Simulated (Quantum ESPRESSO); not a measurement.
# RbLuO2 (R-3m) in Quantum ESPRESSO: reference runs, part 2 of 2

Quantum ESPRESSO 7.5. The steps go on from the part before.

### Step 3. Single point, PBE (atoms moved at random, drawn with an rms of 0.05 Å)

Input file pw.in:

```
&CONTROL
  calculation = 'scf'
  prefix = 'pwscf'
  outdir = './tmp'
  pseudo_dir = './pseudo'
  tprnfor = .true.
  tstress = .true.
  disk_io = 'nowf'
/
&SYSTEM
  ibrav = 0
  nat = 4
  ntyp = 3
  ecutwfc = 60
  ecutrho = 440
  nbnd = 32
  occupations = 'smearing'
  smearing = 'fd'
  degauss = 0.00367493
/
&ELECTRONS
  conv_thr = 8d-10
  electron_maxstep = 120
  mixing_beta = 0.5
/
ATOMIC_SPECIES
Lu   174.9668 Lu.paw.z_25.atompaw.wentzcovitch.v1.2.upf
Rb    85.4678 Rb_ONCV_PBE-1.0.oncvpsp.upf
O     15.9990 O.pbe-n-kjpaw_psl.0.1.UPF
CELL_PARAMETERS angstrom
   1.7000000000    0.9814954576    6.3833333333
  -1.7000000000    0.9814954576    6.3833333333
   0.0000000000   -1.9629909152    6.3833333333
ATOMIC_POSITIONS crystal
Lu     0.4993970000    0.4995290000    0.5116610000
Rb     0.0005930000    0.0040110000   -0.0064810000
O      0.7769670000    0.7607270000    0.7899070000
O      0.2280190000    0.2260520000    0.2117250000
K_POINTS automatic
9 9 9 0 0 0
```

Potentials or basis: SSSP 1.3 efficiency PBE.

Launch:

```console
$ OMP_NUM_THREADS=2 pw.x -in pw.in > pw.out
```

pw.out:

```text
This program is part of the open-source Quantum ESPRESSO suite
     for quantum simulation of materials; please cite
         "P. Giannozzi et al., J. Phys.:Condens. Matter 21 395502 (2009);
         "P. Giannozzi et al., J. Phys.:Condens. Matter 29 465901 (2017);
         "P. Giannozzi et al., J. Chem. Phys. 152 154105 (2020);
     in publications or presentations arising from this work. More details at

     file Lu.paw.z_25.atompaw.wentzcovitch.v1.2.upf: wavefunction(s)  6S 0P 5D 0D 0F renormalized
     file O.pbe-n-kjpaw_psl.0.1.UPF: wavefunction(s)  2P renormalized

     G-vector sticks info
     --------------------
     sticks:   dense  smooth     PW     G-vecs:    dense   smooth      PW
     Sum        2753    1499    473                67269    27053    4845

     Using Slab Decomposition

     bravais-lattice index     =            0
     lattice parameter (alat)  =      12.6202  a.u.
     unit-cell volume          =     431.2535 (a.u.)^3
     number of atoms/cell      =            4
     number of atomic types    =            3
     number of electrons       =        46.00
     number of Kohn-Sham states=           32
     kinetic-energy cutoff     =      60.0000  Ry
     charge density cutoff     =     440.0000  Ry
     scf convergence threshold =      8.0E-10
     mixing beta               =       0.5000
     number of iterations used =            8  plain     mixing
     Exchange-correlation= SLA  PW   PBX  PBC
                           (   1   4   3   4   0   0   0)

     celldm(1)=  12.620241  celldm(2)=   0.000000  celldm(3)=   0.000000
     celldm(4)=   0.000000  celldm(5)=   0.000000  celldm(6)=   0.000000

     crystal axes: (cart. coord. in units of alat)
               a(1) = (   0.254554   0.146967   0.955826 )
               a(2) = (  -0.254554   0.146967   0.955826 )
               a(3) = (   0.000000  -0.293934   0.955826 )

     reciprocal axes: (cart. coord. in units 2 pi/alat)
               b(1) = (  1.964219  1.134042  0.348739 )
               b(2) = ( -1.964219  1.134042  0.348739 )
               b(3) = (  0.000000 -2.268085  0.348739 )

     PseudoPot. # 1 for Lu read from file:
     Lu.paw.z_25.atompaw.wentzcovitch.v1.2.upf
     Pseudo is Projector augmented-wave + core cor, Zval = 25.0
     Generated using ATOMPAW code
     Shape of augmentation charge: BESSEL
     Using radial grid of 1118 points,  8 beta functions with:
                l(1) =   0
                l(2) =   0
                l(3) =   1
                l(4) =   1
                l(5) =   2
                l(6) =   2
                l(7) =   3
                l(8) =   3
     Q(r) pseudized with 0 coefficients

     PseudoPot. # 2 for Rb read from file:
     Rb_ONCV_PBE-1.0.oncvpsp.upf
     Pseudo is Norm-conserving, Zval =  9.0
     Generated using ONCVPSP code by D. R. Hamann
     Using radial grid of 2308 points,  6 beta functions with:
                l(1) =   0
                l(2) =   0
                l(3) =   1
                l(4) =   1
                l(5) =   2
                l(6) =   2

     PseudoPot. # 3 for O  read from file:
     O.pbe-n-kjpaw_psl.0.1.UPF
     Pseudo is Projector augmented-wave + core cor, Zval =  6.0
     Generated using "atomic" code by A. Dal Corso  v.5.0.99 svn rev. 10869
     Shape of augmentation charge: BESSEL
     Using radial grid of 1095 points,  4 beta functions with:
                l(1) =   0
                l(2) =   0
                l(3) =   1
                l(4) =   1
     Q(r) pseudized with 0 coefficients

     atomic species   valence    mass     pseudopotential
     Lu               25.00   174.96680     Lu( 1.00)
     Rb                9.00    85.46780     Rb( 1.00)
     O                 6.00    15.99900     O ( 1.00)

     No symmetry found

   Cartesian axes

     site n.     atom                  positions (alat units)
         1        Lu     tau(   1) = (  -0.0000336  -0.0035854   1.4438580  )
         2        Rb     tau(   2) = (  -0.0008701   0.0025816  -0.0017941  )
         3        O      tau(   3) = (   0.0041340  -0.0061902   2.2247811  )
         4        O      tau(   4) = (   0.0005007   0.0045003   0.6363850  )

     number of k points=   365  Fermi-Dirac smearing, width (Ry)=  0.0037

     Number of k-points >= 100: set verbosity='high' to print them.

     Dense  grid:    67269 G-vectors     FFT dimensions: (  90,  90,  90)

     Smooth grid:    27053 G-vectors     FFT dimensions: (  64,  64,  64)

     Initial potential from superposition of free atoms

     starting charge      45.9715, renormalised to      46.0000
     Starting wfcs are   45 randomized atomic wfcs

     Self-consistent Calculation

     iteration #  1     ecut=    60.00 Ry     beta= 0.50
     Davidson diagonalization with overlap
     ethr =  1.00E-02,  avg # of iterations =  6.2

     total energy              =   -1212.41541745 Ry
     estimated scf accuracy    <       1.25059323 Ry
[... 12 lines left out ...]
     total energy              =   -1212.89901252 Ry
     estimated scf accuracy    <       0.01656665 Ry

     iteration #  4     ecut=    60.00 Ry     beta= 0.50
     Davidson diagonalization with overlap
     c_bands:  1 eigenvalues not converged
     ethr =  3.60E-05,  avg # of iterations =  9.0

     total energy              =   -1212.90118259 Ry
     estimated scf accuracy    <       0.00543459 Ry

     iteration #  5     ecut=    60.00 Ry     beta= 0.50
     Davidson diagonalization with overlap
     ethr =  1.18E-05,  avg # of iterations =  2.2
[... 46 lines left out ...]
     iteration # 12     ecut=    60.00 Ry     beta= 0.50
     Davidson diagonalization with overlap
     ethr =  1.85E-12,  avg # of iterations =  2.4

     End of self-consistent calculation

     Number of k-points >= 100: set verbosity='high' to print the bands.

     the Fermi energy is    12.1383 ev

!    total energy              =   -1212.90225374 Ry
     estimated scf accuracy    <          1.1E-10 Ry
     smearing contrib. (-TS)   =      -0.00000000 Ry
     internal energy E=F+TS    =   -1212.90225374 Ry

     The total energy is F=E-TS. E is the sum of the following terms:
     one-electron contribution =    -573.05960301 Ry
     hartree contribution      =     276.47483417 Ry
     xc contribution           =     -64.29402378 Ry
     ewald contribution        =    -340.70140989 Ry
     one-center paw contrib.   =    -511.32205122 Ry

     convergence has been achieved in  12 iterations

     Forces acting on atoms (cartesian axes, Ry/au):

     atom    1 type  1   force =     0.00212332    0.01089291   -0.05987004
     atom    2 type  2   force =     0.00091070   -0.00121905    0.01861705
     atom    3 type  3   force =    -0.00502629    0.01012671   -0.01070265
     atom    4 type  3   force =     0.00199227   -0.01980058    0.05195564

     Total force =     0.085990     Total SCF correction =     0.000065

     Computing stress (Cartesian axis) and pressure

          total   stress  (Ry/bohr**3)                   (kbar)     P=       62.84
   0.00037139   0.00000236   0.00002524           54.63        0.35        3.71
   0.00000236   0.00046751  -0.00011600            0.35       68.77      -17.06
   0.00002524  -0.00011600   0.00044266            3.71      -17.06       65.12

=------------------------------------------------------------------------------=
   JOB DONE.
=------------------------------------------------------------------------------=
```

It took 22 min on 2 threads of Arm Neoverse V1, shared host; peak memory 1.3 GiB.

Results:

```
Free energy            : -16502.3759 eV
Pressure               : 6.3 GPa
Largest force          : 1.566 eV/Å
Band gap on the k mesh : 3.19 eV, indirect (least direct gap 3.30 eV)
```

Forces on the atoms (eV/Å):
```
Lu   0.055  0.280 -1.539
Rb   0.023 -0.031  0.479
O   -0.129  0.260 -0.275
O    0.051 -0.509  1.336
```

Stress tensor (GPa, compression positive):
```
 5.46  0.03  0.37
 0.03  6.88 -1.71
 0.37 -1.71  6.51
```

Levels at points of the mesh, in eV from the valence-band top:
```csv
k point,band 19,band 20,band 21,band 22,band 23,band 24,band 25,band 26,band 27,band 28
"(0.00, 0.00, 0.00)",-1.84,-1.72,-0.16,-0.03,0.00,3.30,4.94,6.13,6.26,7.67
```

Caveat: spin-orbit coupling is left out, which moves the levels of the heavy elements; an odd mesh through Γ misses points on the zone boundary, where band edges often lie.
